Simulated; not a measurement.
**Sn: a two-dimensional strain map**

The task, for Sn: map the energy over biaxial and axial strain.

Program: an electronic-structure code. Level of theory: DFT PBE, scalar-relativistic, plane waves, PAW. These are calculated values, not measurements.

## 1. The structure to begin with

Symmetry: I4_1/amd, No. 141, tetragonal system. Conventional cell: a = 5.880 Å, b = 5.880 Å, c = 3.199 Å, α = 90.00°, β = 90.00°, γ = 90.00°. Sn (site symmetry -4m2) is surrounded by 6 Sn at 3.05 to 3.20 Å.

Coordinates:

```xyz
2
Lattice="-2.9401 2.9401 1.5993 2.9401 -2.9401 1.5993 2.9401 2.9401 -1.5993" Properties=species:S:1:pos:R:3 pbc="T T T"
Sn    0.0000    2.9401    0.7997
Sn    0.0000    0.0000    0.0000
```

It goes back to an entry of the Materials Project.

No relaxation comes first: the listed cell is the starting point.

## 2. The reference cell

Reference values: F = -12048.3438 eV; pressure 1.38 GPa; largest force 0.000 eV/Å; gap on the mesh none (metal). It was computed beforehand with the settings of the runs below.

## 3. The scan: a two-dimensional strain map

The cell is strained by p along both x and y and by q along z, with fractional coordinates fixed.

## 4. Point p = -0.080, q = -0.080

Contents of input.yaml:

```yaml
crystal:
  lattice:
    - [-2.7049292189, 2.7049292189, 1.4713578298]
    - [2.7049292189, -2.7049292189, 1.4713578298]
    - [2.7049292189, 2.7049292189, -1.4713578298]
  atoms:
    - { symbol: Sn, position: [0.75, 0.25, 0.5] }
    - { symbol: Sn, position: [0.0, 0.0, 0.0] }
basis:
  ecutwfc: 420
kpoints:
  mp_grid: { grid: [16, 16, 16] }
hamiltonian:
  xc: pbe
scf:
  occupations: { method: gaussian, width: 0.15 }
output:
  forces: true
  stress: true
  eigenvalues: true
```

Run with:

```console
$ dft run input.yaml --threads 1 --pin off --max-ram 2560MiB --backend cpu --events-out ev --progress --plain --runs-dir out
```

Output, shortened:

```text
Warning: RAYON_NUM_THREADS=1 ignored (pool sized by the plan → 1); use --threads N
[...]
Pseudopotentials: kind: paw
Pseudopotential: Sn, paw, valence charge 14, recommended cutoff 420 eV (normal), Sn.paw
Functional definition: PBE
[...]
Crystal: 2 atoms, lattice volume = 43.062 Å³
Basis set: ecut = 420 eV, 837 PW (Γ), exchange–correlation on 60×60×60 points (8 copies of the dense FFT grid, shifted against one another)
Bands: 18, of which v1, the nominal top of the filled ones, is band 14 counted from 1 (13 counted from 0)
Symmetry: 16 space group operations
Space group: I41/amd (ITA 141), of the structure as read, at distance tolerance 3.5e-5 Å
k-points: 349 of 4096
[...]
SCF converged after 6 iterations
Free energy (F): -12047.502348 eV
[...]
E sigma→0 (E₀):  -12047.498025 eV
Entropy (-TS):   -0.008645 eV (-4.323 meV/atom)
Fermi energy:    14.721964 eV
[...]
--- Forces (eV/Å), atoms counted from 1 ---
  atom   1  Sn    -0.00000000     0.00000000     0.00000000
  atom   2  Sn    -0.00000000    -0.00000000     0.00000000
[...]
--- Stress (GPa, compression-positive) ---
       26.485649       0.000000       0.000000
        0.000000      26.485649       0.000000
        0.000000      -0.000000      24.612289
  P = ⅓ Tr σ = 25.8612 GPa (258.612 kbar)
--- Band table (eV; the first three rows and the last of 349) ---
  k-point 0: bands = ["-7.5120", "-7.3364", "-7.3031", "-7.2538", "-6.9410", "-6.9410", "-6.9223", "-6.9223", "-6.7630", "-6.5720", "1.5707", "11.7784", "11.9799", "11.9799", "17.2470", "22.0699", "22.0699", "23.2956"]
[...]
```

Wall time 6.7 s (1 thread of Intel Xeon 6975P-C (Granite Rapids), shared host); peak memory 0.51 GiB.

## 5. p = -0.080, q = 0.000

input.yaml: that of step 4 with these lines changed.

```diff
@@ -2,5 +2,5 @@
   lattice:
-    - [-2.7049292189, 2.7049292189, 1.4713578298]
-    - [2.7049292189, -2.7049292189, 1.4713578298]
-    - [2.7049292189, 2.7049292189, -1.4713578298]
+    - [-2.7049292189, 2.7049292189, 1.5993019889]
+    - [2.7049292189, -2.7049292189, 1.5993019889]
+    - [2.7049292189, 2.7049292189, -1.5993019889]
   atoms:
```

Run with:

```console
$ dft run input.yaml --threads 1 --pin off --max-ram 2560MiB --backend cpu --events-out ev --progress --plain --runs-dir out
```

Output, shortened:

```text
[...]
SCF converged after 6 iterations
Free energy (F): -12047.879077 eV
[...]
E sigma→0 (E₀):  -12047.875417 eV
Entropy (-TS):   -0.007318 eV (-3.659 meV/atom)
Fermi energy:    13.183903 eV
[...]
--- Forces (eV/Å), atoms counted from 1 ---
  atom   1  Sn     0.00000000    -0.00000000     0.00000000
  atom   2  Sn     0.00000000    -0.00000000     0.00000000
[...]
--- Stress (GPa, compression-positive) ---
       18.726116       0.000000       0.000000
        0.000000      18.726116       0.000000
        0.000000      -0.000000       9.412267
  P = ⅓ Tr σ = 15.6215 GPa (156.215 kbar)
--- Band table (eV; the first three rows and the last of 349) ---
  k-point 0: bands = ["-8.8742", "-8.6804", "-8.5987", "-8.5225", "-8.4066", "-8.4066", "-8.3768", "-8.3768", "-8.1939", "-8.0254", "0.8029", "10.9467", "11.1066", "11.1066", "16.2278", "19.7649", "19.8364", "20.7829"]
[...]
```

It took 7.4 s on 1 thread of Intel Xeon 6975P-C (Granite Rapids), shared host; peak memory 0.53 GiB.

## 6. Point p = -0.080, q = 0.080

input.yaml: that of step 5 with these lines changed.

```diff
@@ -2,5 +2,5 @@
   lattice:
-    - [-2.7049292189, 2.7049292189, 1.5993019889]
-    - [2.7049292189, -2.7049292189, 1.5993019889]
-    - [2.7049292189, 2.7049292189, -1.5993019889]
+    - [-2.7049292189, 2.7049292189, 1.727246148]
+    - [2.7049292189, -2.7049292189, 1.727246148]
+    - [2.7049292189, 2.7049292189, -1.727246148]
   atoms:
```

Run with:

```console
$ dft run input.yaml --threads 1 --pin off --max-ram 2560MiB --backend cpu --events-out ev --progress --plain --runs-dir out
```

Output, shortened:

```text
[...]
SCF converged after 6 iterations
Free energy (F): -12048.003283 eV
[...]
E sigma→0 (E₀):  -12047.998757 eV
Entropy (-TS):   -0.009051 eV (-4.526 meV/atom)
Fermi energy:    11.874093 eV
[...]
--- Forces (eV/Å), atoms counted from 1 ---
  atom   1  Sn    -0.00000000    -0.00000000     0.00000000
  atom   2  Sn     0.00000000    -0.00000000     0.00000000
[...]
--- Stress (GPa, compression-positive) ---
       13.526571       0.000000       0.000000
        0.000000      13.526571       0.000000
       -0.000000      -0.000000       2.401694
  P = ⅓ Tr σ = 9.8183 GPa (98.183 kbar)
--- Band table (eV; the first three rows and the last of 349) ---
  k-point 0: bands = ["-10.0521", "-9.8727", "-9.7490", "-9.6901", "-9.6631", "-9.6631", "-9.6200", "-9.6200", "-9.4322", "-9.2840", "0.1084", "10.1289", "10.3034", "10.3034", "15.3671", "16.9846", "17.0669", "19.0254"]
[...]
```

It took 7.8 s on 1 thread of Intel Xeon 6975P-C (Granite Rapids), shared host; peak memory 0.54 GiB.

## 7. At p = 0.000, q = -0.080

input.yaml: that of step 6 with these lines changed.

```diff
@@ -2,5 +2,5 @@
   lattice:
-    - [-2.7049292189, 2.7049292189, 1.727246148]
-    - [2.7049292189, -2.7049292189, 1.727246148]
-    - [2.7049292189, 2.7049292189, -1.727246148]
+    - [-2.9401404553, 2.9401404553, 1.4713578298]
+    - [2.9401404553, -2.9401404553, 1.4713578298]
+    - [2.9401404553, 2.9401404553, -1.4713578298]
   atoms:
```

Run with:

```console
$ dft run input.yaml --threads 1 --pin off --max-ram 2560MiB --backend cpu --events-out ev --progress --plain --runs-dir out
```

Output, shortened:

```text
[...]
SCF converged after 6 iterations
Free energy (F): -12048.168144 eV
[...]
E sigma→0 (E₀):  -12048.162902 eV
Entropy (-TS):   -0.010484 eV (-5.242 meV/atom)
Fermi energy:    11.727090 eV
[...]
--- Forces (eV/Å), atoms counted from 1 ---
  atom   1  Sn    -0.00000000     0.00000000     0.00000000
  atom   2  Sn    -0.00000000     0.00000000     0.00000000
[...]
--- Stress (GPa, compression-positive) ---
        4.432945       0.000000      -0.000000
        0.000000       4.432945      -0.000000
        0.000000       0.000000      13.465245
  P = ⅓ Tr σ = 7.4437 GPa (74.437 kbar)
--- Band table (eV; the first three rows and the last of 349) ---
  k-point 0: bands = ["-10.0262", "-9.9853", "-9.9734", "-9.8545", "-9.6377", "-9.6377", "-9.6318", "-9.6318", "-9.5847", "-9.4680", "0.0874", "7.3882", "9.2446", "9.2446", "14.3229", "17.4576", "17.4576", "20.3217"]
[...]
```

Wall time 7.8 s (1 thread of Intel Xeon 6975P-C (Granite Rapids), shared host); peak memory 0.54 GiB.

## 8. Point p = 0.000, q = 0.080

input.yaml: that of step 7 with these lines changed.

```diff
@@ -2,5 +2,5 @@
   lattice:
-    - [-2.9401404553, 2.9401404553, 1.4713578298]
-    - [2.9401404553, -2.9401404553, 1.4713578298]
-    - [2.9401404553, 2.9401404553, -1.4713578298]
+    - [-2.9401404553, 2.9401404553, 1.727246148]
+    - [2.9401404553, -2.9401404553, 1.727246148]
+    - [2.9401404553, 2.9401404553, -1.727246148]
   atoms:
```

Run with:

```console
$ dft run input.yaml --threads 1 --pin off --max-ram 2560MiB --backend cpu --events-out ev --progress --plain --runs-dir out
```

Output, shortened:

```text
[...]
SCF converged after 6 iterations
Free energy (F): -12048.298584 eV
[...]
E sigma→0 (E₀):  -12048.292976 eV
Entropy (-TS):   -0.011215 eV (-5.608 meV/atom)
Fermi energy:    9.374727 eV
[...]
--- Forces (eV/Å), atoms counted from 1 ---
  atom   1  Sn     0.00000000     0.00000000     0.00000000
  atom   2  Sn     0.00000000     0.00000000     0.00000000
[...]
--- Stress (GPa, compression-positive) ---
       -0.791051       0.000000       0.000000
        0.000000      -0.791051       0.000000
       -0.000000       0.000000      -3.425398
  P = ⅓ Tr σ = -1.6692 GPa (-16.692 kbar)
--- Band table (eV; the first three rows and the last of 349) ---
  k-point 0: bands = ["-12.2009", "-12.0907", "-12.0860", "-12.0401", "-11.9855", "-11.9855", "-11.9699", "-11.9699", "-11.8689", "-11.7750", "-1.1023", "6.1271", "7.8728", "7.8728", "12.7307", "14.6001", "14.6876", "15.5480"]
[...]
```

Run time: 8.6 s. Hardware: 1 thread of Intel Xeon 6975P-C (Granite Rapids), shared host; peak memory 0.58 GiB.

## 9. At p = 0.080, q = -0.080

input.yaml: that of step 8 with these lines changed.

```diff
@@ -2,5 +2,5 @@
   lattice:
-    - [-2.9401404553, 2.9401404553, 1.727246148]
-    - [2.9401404553, -2.9401404553, 1.727246148]
-    - [2.9401404553, 2.9401404553, -1.727246148]
+    - [-3.1753516917, 3.1753516917, 1.4713578298]
+    - [3.1753516917, -3.1753516917, 1.4713578298]
+    - [3.1753516917, 3.1753516917, -1.4713578298]
   atoms:
```

Run with:

```console
$ dft run input.yaml --threads 1 --pin off --max-ram 2560MiB --backend cpu --events-out ev --progress --plain --runs-dir out
```

Output, shortened:

```text
Warning: RAYON_NUM_THREADS=1 ignored (pool sized by the plan → 1); use --threads N
[...]
Pseudopotentials: kind: paw
Pseudopotential: Sn, paw, valence charge 14, recommended cutoff 420 eV (normal), Sn.paw
Functional definition: PBE
[...]
Crystal: 2 atoms, lattice volume = 59.342 Å³
Basis set: ecut = 420 eV, 1141 PW (Γ), exchange–correlation on 64×64×64 points (8 copies of the dense FFT grid, shifted against one another)
[...]
  atom   2  Sn    -0.00000000     0.00000000     0.00000000
[...]
--- Stress (GPa, compression-positive) ---
       -3.527391       0.000000       0.000000
        0.000000      -3.527391       0.000000
        0.000000      -0.000000       6.785361
  P = ⅓ Tr σ = -0.0898 GPa (-0.898 kbar)
--- Band table (eV; the first three rows and the last of 349) ---
  k-point 0: bands = ["-12.2190", "-12.1870", "-12.0753", "-11.9977", "-11.8629", "-11.8440", "-11.8440", "-11.8421", "-11.8421", "-11.7931", "-1.1414", "4.0462", "7.1565", "7.1565", "12.0977", "13.7969", "13.7969", "17.1930"]
[...]
```

Wall time 8.3 s (1 thread of Intel Xeon 6975P-C (Granite Rapids), shared host); peak memory 0.58 GiB.

## 10. Point p = 0.080, q = 0.000

input.yaml: that of step 9 with these lines changed.

```diff
@@ -2,5 +2,5 @@
   lattice:
-    - [-3.1753516917, 3.1753516917, 1.4713578298]
-    - [3.1753516917, -3.1753516917, 1.4713578298]
-    - [3.1753516917, 3.1753516917, -1.4713578298]
+    - [-3.1753516917, 3.1753516917, 1.5993019889]
+    - [3.1753516917, -3.1753516917, 1.5993019889]
+    - [3.1753516917, 3.1753516917, -1.5993019889]
   atoms:
```

Run with:

```console
$ dft run input.yaml --threads 1 --pin off --max-ram 2560MiB --backend cpu --events-out ev --progress --plain --runs-dir out
```

Output, shortened:

```text
Warning: RAYON_NUM_THREADS=1 ignored (pool sized by the plan → 1); use --threads N
[...]
Pseudopotentials: kind: paw
Pseudopotential: Sn, paw, valence charge 14, recommended cutoff 420 eV (normal), Sn.paw
Functional definition: PBE
[...]
Crystal: 2 atoms, lattice volume = 64.502 Å³
Basis set: ecut = 420 eV, 1221 PW (Γ), exchange–correlation on 64×64×64 points (8 copies of the dense FFT grid, shifted against one another)
[...]
  atom   2  Sn     0.00000000     0.00000000     0.00000000
[...]
--- Stress (GPa, compression-positive) ---
       -5.123204       0.000000       0.000000
        0.000000      -5.123204       0.000000
       -0.000000       0.000000      -2.380756
  P = ⅓ Tr σ = -4.2091 GPa (-42.091 kbar)
--- Band table (eV; the first three rows and the last of 349) ---
  k-point 0: bands = ["-13.1299", "-13.1150", "-13.0968", "-13.0444", "-12.9457", "-12.9457", "-12.9422", "-12.9422", "-12.9222", "-12.8589", "-1.6356", "3.5784", "6.5652", "6.5652", "11.3536", "13.1395", "13.1395", "15.1697"]
[...]
```

Run time: 9.3 s. Hardware: 1 thread of Intel Xeon 6975P-C (Granite Rapids), shared host; peak memory 0.6 GiB.

## 11. Point p = 0.080, q = 0.080

Contents of input.yaml:

```yaml
crystal:
  lattice:
    - [-3.1753516917, 3.1753516917, 1.727246148]
    - [3.1753516917, -3.1753516917, 1.727246148]
    - [3.1753516917, 3.1753516917, -1.727246148]
  atoms:
    - { symbol: Sn, position: [0.75, 0.25, 0.5] }
    - { symbol: Sn, position: [0.0, 0.0, 0.0] }
basis:
  ecutwfc: 420
kpoints:
  mp_grid: { grid: [16, 16, 16] }
hamiltonian:
  xc: pbe
scf:
  occupations: { method: gaussian, width: 0.15 }
output:
  forces: true
  stress: true
  eigenvalues: true
  write_density: true
  write_potential: true
  elf: true
  volumetric_format: npy
```

Run with:

```console
$ dft run input.yaml --threads 1 --pin off --max-ram 2560MiB --backend cpu --events-out ev --progress --plain --runs-dir out
```

Output, shortened:

```text
Warning: RAYON_NUM_THREADS=1 ignored (pool sized by the plan → 1); use --threads N
[...]
Pseudopotentials: kind: paw
Pseudopotential: Sn, paw, valence charge 14, recommended cutoff 420 eV (normal), Sn.paw
Functional definition: PBE
[...]
Crystal: 2 atoms, lattice volume = 69.662 Å³
Basis set: ecut = 420 eV, 1349 PW (Γ), exchange–correlation on 72×72×72 points (8 copies of the dense FFT grid, shifted against one another)
[...]
  atom   2  Sn     0.00000000     0.00000000     0.00000000
[...]
--- Stress (GPa, compression-positive) ---
       -5.964060       0.000000      -0.000000
        0.000000      -5.964060       0.000000
        0.000000      -0.000000      -5.911668
  P = ⅓ Tr σ = -5.9466 GPa (-59.466 kbar)
--- Band table (eV; the first three rows and the last of 349) ---
  k-point 0: bands = ["-14.0234", "-13.9936", "-13.9630", "-13.9588", "-13.8980", "-13.8980", "-13.8924", "-13.8924", "-13.8474", "-13.7899", "-2.1024", "3.0876", "6.0208", "6.0208", "10.7249", "12.4146", "12.4146", "12.7267"]
[...]
```

It took 13 s on 1 thread of Intel Xeon 6975P-C (Granite Rapids), shared host; peak memory 0.62 GiB.

Axes a, b and c in the maps are those of this run's conventional cell (a, b, c = 6.351, 6.351, 3.454 Å).

Density in a lattice plane of the grid's cell (edges 6.35 and 3.45 Å, at 0.000 of the third edge), which holds Sn.

Values in e/Å³, 6 rows by 12 columns:
```
 3.73  1.40  0.28  0.17  0.40  3.47 11.08  3.47  0.40  0.17  0.28  1.40
 0.30  0.21  0.12  0.12  0.38  3.47 11.08  3.47  0.37  0.12  0.12  0.21
 0.13  0.10  0.07  0.07  0.15  0.47  0.91  0.47  0.15  0.07  0.07  0.10
 0.30  0.21  0.10  0.06  0.07  0.12  0.16  0.12  0.07  0.06  0.10  0.21
 3.73  1.39  0.25  0.09  0.09  0.13  0.16  0.13  0.09  0.09  0.25  1.39
16.56  4.90  0.45  0.15  0.19  0.48  0.91  0.48  0.19  0.15  0.45  4.90
```
Columns run along the first of these edges and rows up along the second, over one cell in 12 and 6 even steps from the bottom left corner. Atoms in the plane (fractional): Sn at (0.50, 0.75), Sn at (0.00, 0.00).

ELF in the same plane.

Ten even steps from ' ' (0.00) to '@' (0.50):
```
    --**##@@@@@@##**++::..::++**##@@@@@@##**--  
==++****%%@@@@%%##**::      ::**##%%@@@@%%****++
****####%%%%%%%%##**::      ::**##%%%%%%%%####**
##%%####**++**####**++::..::++**####**++**####%%
####**++==--==**##**************##**==--==++**##
######**==--::--++##############++--::--==**####
******##**==----==++**######**++==----==**##****
==++****##**++==++**##########**++==++**##****++
    --**##%%######%%##########%%######%%##**--  
    ::**##%%@@@@%%##**********##%%@@@@%%##**::  
```
Columns run along the first of these edges and rows up along the second, over one cell in 24 and 10 even steps from the bottom left corner. Atoms in the plane (fractional): Sn at (0.50, 0.75), Sn at (0.00, 0.00).

Both are smooth fields of the valence electrons: close to the nuclei they are not physical.

Maxima of ELF outside the ion cores: 0.50 on the Sn–Sn line, 1.6 Å from Sn.

[end of part 1 of 3]
